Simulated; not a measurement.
# BaLiNbBiO6 (F-43m): single point from an input typed as a dict

A script is to give a single point from an input typed as a dict; the system is BaLiNbBiO6 (F-43m).

Program: an electronic-structure code, driven from Python. Level of theory: DFT LDA, plane waves, PAW. These are calculated values, not measurements.

## (1) The system

Symmetry: F-43m, No. 216, cubic system. Conventional cell: a = 8.472 Å, b = 8.472 Å, c = 8.472 Å, α = 90.00°, β = 90.00°, γ = 90.00°. Ba (site symmetry -43m) has 12 O at 3.00 Å as nearest neighbours. Li (site symmetry -43m) is surrounded by 12 O at 3.00 Å. Nb (site symmetry -43m) is surrounded by 6 O at 2.01 Å. Bi (site symmetry -43m) is surrounded by 6 O at 2.23 Å. O (site symmetry 2mm) is surrounded by 1 Nb at 2.01 Å and 1 Bi at 2.23 Å.

No structure file is read: the coordinates are typed or built in the script.

## (2) The script

The input, deck_balinbbio6.py:

```python
"""BaLiNbBiO6 from an input typed as a mapping."""

import json
import warnings

import dft

warnings.simplefilter("ignore", dft.DeckWarning)

inputs = {
    "crystal": {
        "lattice": [
            [0.0, 4.235953, 4.235953],
            [4.235953, 0.0, 4.235953],
            [4.235953, 4.235953, 0.0],
        ],
        "atoms": [
            {"symbol": "Ba", "position": [0.75, 0.75, 0.75]},
            {"symbol": "Li", "position": [0.25, 0.25, 0.25]},
            {"symbol": "Nb", "position": [0.5, 0.5, 0.5]},
            {"symbol": "Bi", "position": [0.0, 0.0, 0.0]},
            {"symbol": "O", "position": [0.736964, 0.263036, 0.263036]},
            {"symbol": "O", "position": [0.263036, 0.736964, 0.736964]},
            {"symbol": "O", "position": [0.736964, 0.736964, 0.263036]},
            {"symbol": "O", "position": [0.263036, 0.263036, 0.736964]},
            {"symbol": "O", "position": [0.263036, 0.736964, 0.263036]},
            {"symbol": "O", "position": [0.736964, 0.263036, 0.736964]},
        ],
    },
    "kpoints": {"mp_grid": {"kspacing": 0.3}},
    "hamiltonian": {"xc": "lda"},
    "scf": {"occupations": {"method": "fermi_dirac", "width": 0.1}},
    "basis": {"ecutwfc": "38 Ry"},
    "output": {"forces": True, "stress": True, "eigenvalues": True},
}

res = dft.Session.from_dict(inputs).plan().execute()
r = res.report

print(f"free energy      {r['free_energy_ev']:.5f} eV")
print(f"per atom         {r['free_energy_ev'] / len(res.lattice.sites):.5f} eV")
print(f"SCF iterations   {r['n_iterations']}  (converged: {r['converged']})")

fermi = r["fermi_energy_ev"]
print("levels less the Fermi level (eV) at the first k-points (first spin channel where there are two)")
for k, levels in list(zip(r["kpoints_frac"], r["eigenvalues_ev"]))[:3]:
    print("k = ({:.3f}, {:.3f}, {:.3f})".format(*k))
    print("   ", " ".join(f"{e - fermi:.3f}" for e in levels))

print("energy terms (eV)")
for term, value in r["components"].items():
    if abs(value) > 1e-9:
        print(f"  {term:26s} {value:16.5f}")

keep = ["free_energy_ev", "energy_sigma0_ev", "fermi_energy_ev", "n_iterations", "converged", "magnetization_mub", "n_kpoints"]
with open("balinbbio6.json", "w") as handle:
    json.dump({key: r[key] for key in keep}, handle, indent=1)
```

## (3) Running it

The run is started by

```
python deck_balinbbio6.py
```

The log of the run (excerpt; [...] marks lines left out):

```text
free energy      -25846.87577 eV
per atom         -2584.68758 eV
SCF iterations   8  (converged: True)
levels less the Fermi level (eV) at the first k-points (first spin channel where there are two)
k = (0.000, 0.000, 0.000)
[...]
k = (0.000, 0.000, 0.200)
[...]
k = (0.000, 0.000, 0.400)
[...]
energy terms (eV)
  e_band                           -457.99596
  e_kinetic                        1918.52067
  e_local                         -5568.61126
  e_nonlocal                       1016.25005
  e_hartree                        1954.36783
  e_xc                             -934.18391
  e_vxc                           -1062.13812
  e_paw                          -19276.01940
  e_vpaw                           -670.75511
  e_augmentation_tail                 0.00430
  e_ewald                         -4958.42223
  e_core_change                       1.28485
  e_smearing                         -0.06667
```

Run time: 12 s. Hardware: 1 thread of Arm Neoverse V1, shared host; peak memory 0.51 GiB.

File balinbbio6.json afterwards:

```json
{
 "free_energy_ev": -25846.875766821213,
 "energy_sigma0_ev": -25846.84243321008,
 "fermi_energy_ev": 7.790189256154578,
 "n_iterations": 8,
 "converged": true,
 "magnetization_mub": 0.0,
 "n_kpoints": 10
}
```

## (4) The run's own record

From the engine's report, whether the script printed it or not:

```tsv
item	value
SCF cycles in all	8
k-points solved	10
plane waves	4015
bands	49
valence electrons	77
free energy (eV)	-25846.87577
Fermi level (eV)	7.790
pressure (GPa; positive when compressed)	-10.03
```

## (5) Again, from the shell

Run from a file, the same calculation prints its log.

The input, input.yaml:

```yaml
crystal:
  lattice:
    - [0.0, 4.235953, 4.235953]
    - [4.235953, 0.0, 4.235953]
    - [4.235953, 4.235953, 0.0]
  atoms:
    - { symbol: Ba, position: [0.75, 0.75, 0.75] }
    - { symbol: Li, position: [0.25, 0.25, 0.25] }
    - { symbol: Nb, position: [0.5, 0.5, 0.5] }
    - { symbol: Bi, position: [0.0, 0.0, 0.0] }
    - { symbol: O, position: [0.736964, 0.263036, 0.263036] }
    - { symbol: O, position: [0.263036, 0.736964, 0.736964] }
    - { symbol: O, position: [0.736964, 0.736964, 0.263036] }
    - { symbol: O, position: [0.263036, 0.263036, 0.736964] }
    - { symbol: O, position: [0.263036, 0.736964, 0.263036] }
    - { symbol: O, position: [0.736964, 0.263036, 0.736964] }
kpoints:
  mp_grid: { kspacing: 0.3 }
hamiltonian:
  xc: lda
scf:
  occupations: { method: fermi_dirac, width: 0.1 }
basis:
  ecutwfc: "38 Ry"
output:
  forces: true
  stress: true
  eigenvalues: true
```

The run is started by

```
dft run input.yaml --threads 1 --pin off --max-ram 3072MiB --backend cpu --events-out ev --progress --plain --runs-dir out
```

The log of the run (excerpt; [...] marks lines left out):

```text
Warning: RAYON_NUM_THREADS=1 ignored (pool sized by the plan → 1); use --threads N
[...]
Pseudopotentials: kind: paw
Pseudopotential: Ba, paw, valence charge 10, recommended cutoff 420 eV (normal), Ba.paw
Pseudopotential: Li, paw, valence charge 3, recommended cutoff 420 eV (normal), Li.paw
Pseudopotential: Nb, paw, valence charge 13, recommended cutoff 420 eV (normal), Nb.paw
Pseudopotential: Bi, paw, valence charge 15, recommended cutoff 420 eV (normal), Bi.paw
Pseudopotential: O, paw, valence charge 6, recommended cutoff 420 eV (normal), O.paw
Functional definition: SPW92
[...]
Crystal: 10 atoms, lattice volume = 152.014 Å³
Basis set: ecut = 517.016338673772 eV, 4015 PW (Γ)
Bands: 49, of which v1, the nominal top of the filled ones, is band 39 counted from 1 (38 counted from 0)
Symmetry: 24 space group operations
[...]
SCF converged after 8 iterations
Free energy (F): -25846.875767 eV
[...]
E sigma→0 (E₀):  -25846.842433 eV
Entropy (-TS):   -0.066667 eV (-6.667 meV/atom)
Fermi energy:    7.790189 eV
[...]
--- Forces (eV/Å), atoms counted from 1 ---
  atom   1  Ba    -0.00000000     0.00000000    -0.00000000
  atom   2  Li     0.00000000    -0.00000000     0.00000000
  atom   3  Nb     0.00000000    -0.00000000    -0.00000000
  atom   4  Bi    -0.00000000     0.00000000    -0.00000000
  atom   5  O      0.48699311     0.00000000     0.00000000
  atom   6  O     -0.48699311    -0.00000000     0.00000000
  atom   7  O      0.00000000    -0.00000000    -0.48699311
  atom   8  O     -0.00000000     0.00000000     0.48699311
[...]
--- Stress (GPa, compression-positive) ---
      -10.032500       0.000000      -0.000000
        0.000000     -10.032500       0.000000
       -0.000000       0.000000     -10.032500
  P = ⅓ Tr σ = -10.0325 GPa (-100.325 kbar)
--- Band table (eV; the first three rows and the last of 10) ---
[...]
```

Run time: 11 s. Hardware: 1 thread of Arm Neoverse V1, shared host; peak memory 0.43 GiB.

Script and command line differ by 0.000 meV in the energy.

## (6) Summary of results

| quantity | value |
| --- | --- |
| free energy | -25846.8758 eV (-2584.6876 eV/atom) |
| gap on the mesh | none |
| pressure | -10.03 GPa |
| largest force | 0.487 eV/Å |

In words: Filled and empty levels meet on the mesh: no gap at this level. The pressure of -10.0 GPa means that the cell would shrink if relaxed at this level. Forces reach 0.49 eV/Å, so the atoms aren't at rest. The cell holds an odd number of electrons and is run without spin, so a magnetic state may lie lower. The energy terms are those on the plane-wave grid, with the one-centre PAW part apart; e_band, e_vxc and e_vpaw aren't summands of the total. The mesh is modest for a metal, so energies can be off by several to tens of meV an atom and pressures by half a GPa or more; differences at equal mesh fare better. At these settings the cell as given stands under about -10 GPa, so it isn't at this functional's equilibrium volume. The structure comes from a database of computed cells and needn't be a stable or known phase. Levels are Kohn-Sham eigenvalues on this mesh, without spin-orbit coupling.
